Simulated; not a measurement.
# W: stress in a strained cell

W is deformed so: equal xy, yz and zx engineering shear strains of +3 %. What stress and forces result, by LAPW, PAW and all-electron datasets made for the crystal?

Computed with an electronic-structure code (DFT LDA, scalar-relativistic, unless a step's input says otherwise).

## 1. The system as given

It takes space group Fm-3m (No. 225, cubic). The conventional cell has a = 4.060 Å, b = 4.060 Å, c = 4.060 Å, α = 90.00°, β = 90.00°, γ = 90.00°. W (site symmetry m-3m) has 12 W at 2.87 Å as nearest neighbours.

As a file:

```
CELL_PARAMETERS angstrom
0.00000 2.03000 2.03000
2.03000 0.00000 2.03000
2.03000 2.03000 0.00000
ATOMIC_POSITIONS crystal
W 0.00000 0.00000 0.00000
```

## 2. The deformed structure

Space group Fm-3m before, R-3m after.

## 3. LAPW, all electrons

input.yaml

```yaml
crystal:
  lattice:
    - [0.0609, 2.06045, 2.06045]
    - [2.06045, 0.0609, 2.06045]
    - [2.06045, 2.06045, 0.0609]
  atoms:
    - { symbol: W, position: [0.0, 0.0, 0.0] }
kpoints:
  mp_grid: { grid: [14, 14, 14] }
  band_path:
    path:
      - [0.0, 0.0, 0.0]
      - [0.5, 0.5, 0.5]
      - [0.2428775097, 0.5, 0.7571224903]
      - [-0.2428775097, 0.2428775097, 0.5]
      - [0.0, 0.0, 0.5]
      - [0.0, 0.0, 0.0]
      - [-0.3714387548, 0.0, 0.3714387548]
      - [0.0, 0.3714387548, 0.6285612452]
      - [0.0, 0.5, 0.5]
    npoints: 5
scf:
  occupations: { method: fermi_dirac, width: 0.05 }
hamiltonian:
  xc: lda
  pseudopotentials: { kind: all_electron, lapw: { basis_error: 0.00025 } }
output:
  forces: true
  stress: true
  eigenvalues: true
```

Started as:

```console
$ dft run input.yaml --threads 1 --pin off --max-ram 3072MiB --backend cpu --events-out ev --progress --plain --runs-dir out
```

The program printed, cut to the lines that bear on the results:

```text
LAPW: plane waves up to 8.971 Å⁻¹, error target 2.5e-4 eV per atom; small_component_spin mean_spin; W in spheres of 1.414 Å, 44 of its electrons in bands, Dirac shells []
[...]
Pseudopotentials: kind: all_electron
Pseudopotential: W, LAPW, valence charge 44, Koelling and Harmon's equation, gaussian nucleus
Functional definition: SPW92
[...]
Crystal: 1 atoms, lattice volume = 16.720 Å³
Basis set: ecut = 306.6278909298295 eV, 181 PW (Γ), exchange–correlation at level 2
Bands: 27, of which v1, the nominal top of the filled ones, is band 22 counted from 1 (21 counted from 0)
Symmetry: 12 space group operations
Space group: R-3m (ITA 166), of the structure as read, at distance tolerance 2.6e-5 Å
k-points: 288 of 2744
[...]
SCF iter   1: F=—  HF=-438947.107844 eV  |F-HF|=—  |Δ(HF+E_count)|=         —  Δρ=3.24e-2  dr2=9.74e-2  ethr=2.21e-4  ⟨swp⟩=3.0  Hψ=47770  notcnv=0
[...]
the basis was enlarged: its passes take 1.4 MiB over the memory plan, 1 of 1 planned eigensolver slots
[...]
SCF iter   9: F=-438946.884581 eV  HF=-438946.884581 eV  |F-HF|=2.44e-9  |Δ(HF+E_count)|=   4.86e-8  Δρ=1.10e-5  dr2=1.52e-8  ethr=3.97e-10  ⟨swp⟩=2.0  Hψ=22834  notcnv=0
[...]
NSCF: frozen V_eff on 41 k-points
SCF converged after 9 iterations
Free energy (F): -438946.884581 eV
[...]
E sigma→0 (E₀):  -438946.880320 eV
Entropy (-TS):   -0.008524 eV (-8.524 meV/atom)
Fermi energy:    26.695290 eV
[...]
--- Forces (eV/Å), atoms counted from 1 ---
  atom   1  W      0.00000000    -0.00000000    -0.00000000
[...]
--- Stress (GPa, compression-positive) ---
      -17.017046       1.472068       1.472068
        1.472068     -17.017046       1.472068
        1.472068       1.472068     -17.017046
  P = ⅓ Tr σ = -17.0170 GPa (-170.170 kbar)
--- Band table (eV; the first three rows and the last of 288) ---
[...]
```

Wall time 40 s (1 thread of Intel Xeon Platinum 8488C (Sapphire Rapids), shared host); peak memory 0.67 GiB.

Result: pressure -17.02 GPa; no gap.

## 4. PAW on the default files

input.yaml

```yaml
crystal:
  lattice:
    - [0.0609, 2.06045, 2.06045]
    - [2.06045, 0.0609, 2.06045]
    - [2.06045, 2.06045, 0.0609]
  atoms:
    - { symbol: W, position: [0.0, 0.0, 0.0] }
kpoints:
  mp_grid: { grid: [14, 14, 14] }
scf:
  occupations: { method: fermi_dirac, width: 0.05 }
hamiltonian:
  xc: lda
  pseudopotentials: { kind: paw }
output:
  forces: true
  stress: true
  eigenvalues: true
  efg: { contact_densities: true }
```

Started as:

```console
$ dft run input.yaml --threads 1 --pin off --max-ram 3072MiB --backend cpu --events-out ev --progress --plain --runs-dir out
```

The program printed, cut to the lines that bear on the results:

```text
W: output.efg is read without spin–orbit coupling, which moves field gradients at and beside such atoms by some per cent and up to a factor of two; PAW files take it under magnetization.noncollinear and magnetization.spin_orbit
[...]
Pseudopotentials: kind: paw
Pseudopotential: W, paw, valence charge 14, recommended cutoff 420 eV (normal)
[... 1 set-up line as earlier in the session ...]
[...]
Crystal: 1 atoms, lattice volume = 16.720 Å³
Basis set: ecut = 420 eV, 333 PW (Γ)
Bands: 11, of which v1, the nominal top of the filled ones, is band 7 counted from 1 (6 counted from 0)
[... 2 set-up lines as earlier in the session ...]
k-points: 288 of 2744
[...]
SCF iter   1: F=—  HF=-10129.309848 eV  |F-HF|=—  |Δ(HF+E_count)|=         —  Δρ=6.72e-3  dr2=5.58e-3  ethr=1.77e-3  ⟨swp⟩=5.2  Hψ=16980  notcnv=0
[...]
SCF converged after 6 iterations
Free energy (F): -10129.307814 eV
[...]
E sigma→0 (E₀):  -10129.303554 eV
Entropy (-TS):   -0.008519 eV (-8.519 meV/atom)
Fermi energy:    20.498836 eV
[...]
--- Forces (eV/Å), atoms counted from 1 ---
  atom   1  W     -0.00000000     0.00000000    -0.00000000
[...]
--- Stress (GPa, compression-positive) ---
      -17.092931       1.471778       1.471778
        1.471778     -17.092931       1.471778
        1.471778       1.471778     -17.092931
  P = ⅓ Tr σ = -17.0929 GPa (-170.929 kbar)
--- PAW observables at the nuclei: V_zz in 10²¹ V/m², potentials from the cell's mean, atoms counted from 1 ---
  atom   1  W  V_zz =    +4.048384   η = 0.0000   by run symmetry: allowed
            electrostatic potential = -14819.901626 V   contact ρ = 8788770.336671 e/Å³
--- Band table (eV; the first three rows and the last of 288) ---
  k-point 0: bands = ["-53.1446", "-16.9010", "-16.7685", "-16.7685", "11.6386", "19.4006", "20.1458", "20.1458", "22.9536", "22.9536", "33.3505"]
[...]
```

Wall time 4.5 s (1 thread of Intel Xeon Platinum 8488C (Sapphire Rapids), shared host); peak memory 0.42 GiB.

In short: pressure -17.09 GPa; no gap; Vzz W 4.05 (η = 0.00) (10²¹ V/m²).

## 5. All-electron PAW on datasets made for the crystal

input.yaml, as its differences from that of step 4:

```diff
@@ -13,3 +13,3 @@
   xc: lda
-  pseudopotentials: { kind: paw }
+  pseudopotentials: { kind: all_electron, datasets: crystal }
 output:
```

Started as:

```console
$ dft run input.yaml --threads 1 --pin off --max-ram 3072MiB --backend cpu --events-out ev --progress --plain --runs-dir out
```

The program printed, cut to the lines that bear on the results:

```text
[...]
W: output.efg is read without spin–orbit coupling, which moves field gradients at and beside such atoms by some per cent and up to a factor of two; PAW files take it under magnetization.noncollinear and magnetization.spin_orbit
[...]
[... 1 set-up line as earlier in the session ...]
Pseudopotential: W, paw, valence charge 28, recommended cutoff 300 eV (normal), Koelling and Harmon's equation, gaussian nucleus
[... 1 set-up line as earlier in the session ...]
[...]
Crystal: 1 atoms, lattice volume = 16.720 Å³
Basis set: ecut = 300 eV, 175 PW (Γ)
Bands: 7, of which v1, the nominal top of the filled ones, is band 3 counted from 1 (2 counted from 0)
[... 2 set-up lines as earlier in the session ...]
k-points: 288 of 2744
[...]
Fermi energy:    26.695290 eV
[...]
  The terms above E_closure are by the made datasets' own strengths, without shells solved beside the bands.
--- Forces (eV/Å), atoms counted from 1 ---
  atom   1  W     -0.00000000     0.00000000     0.00000000
[...]
--- Stress (GPa, compression-positive) ---
      -17.014659       1.470106       1.470106
        1.470106     -17.014659       1.470106
        1.470106       1.470106     -17.014659
  P = ⅓ Tr σ = -17.0147 GPa (-170.147 kbar)
  It holds what live shells' own plane waves past their cutoff add
--- PAW observables at the nuclei: V_zz in 10²¹ V/m², potentials from the cell's mean, atoms counted from 1 ---
  atom   1  W  V_zz =    +4.148078   η = 0.0000   by run symmetry: allowed
            electrostatic potential = -14813.860308 V   contact ρ = 8784135.186904 e/Å³
--- Band table (eV; the first three rows and the last of 288) ---
  k-point 0: bands = ["17.8344", "25.5964", "26.3416", "26.3416", "29.1505"]
[...]
```

It took 8.8 s on 1 thread of Intel Xeon Platinum 8488C (Sapphire Rapids), shared host; peak memory 0.5 GiB.

In short: pressure -17.01 GPa; no gap; Vzz W 4.15 (η = 0.00) (10²¹ V/m²).

## 6. Side by side

Stress (GPa, compression positive):

| method | xx | yy | zz | yz | xz | xy |
| --- | --- | --- | --- | --- | --- | --- |
| LAPW | -17.02 | -17.02 | -17.02 | 1.47 | 1.47 | 1.47 |
| PAW | -17.09 | -17.09 | -17.09 | 1.47 | 1.47 | 1.47 |
| crystal datasets | -17.01 | -17.01 | -17.01 | 1.47 | 1.47 | 1.47 |

| method | pressure (GPa) | Vzz W (10²¹ V/m²) | SCF cycles, all passes |
| --- | --- | --- | --- |
| LAPW | -17.02 | – | 9 |
| PAW | -17.09 | 4.05 | 6 |
| crystal datasets | -17.01 | 4.15 | 7 |

## 7. What came out

| quantity | value |
| --- | --- |
| pressure | LAPW -17.02, PAW -17.09, crystal datasets -17.01 GPa |
| largest shear or deviatoric stress (LAPW) | 1.47 GPa |

**Reading.** The largest part of the stress beyond the pressure is 1.47 GPa in size. No run of the undeformed cell stands beside it, so the pressure holds what the given cell had before the change. PAW: stress within 0.08 GPa of LAPW. Crystal datasets: stress within 0.01 GPa of LAPW. Spin-orbit coupling is left out, though the cell holds W; in elements this heavy it can shift bands and gaps by tenths of an eV.
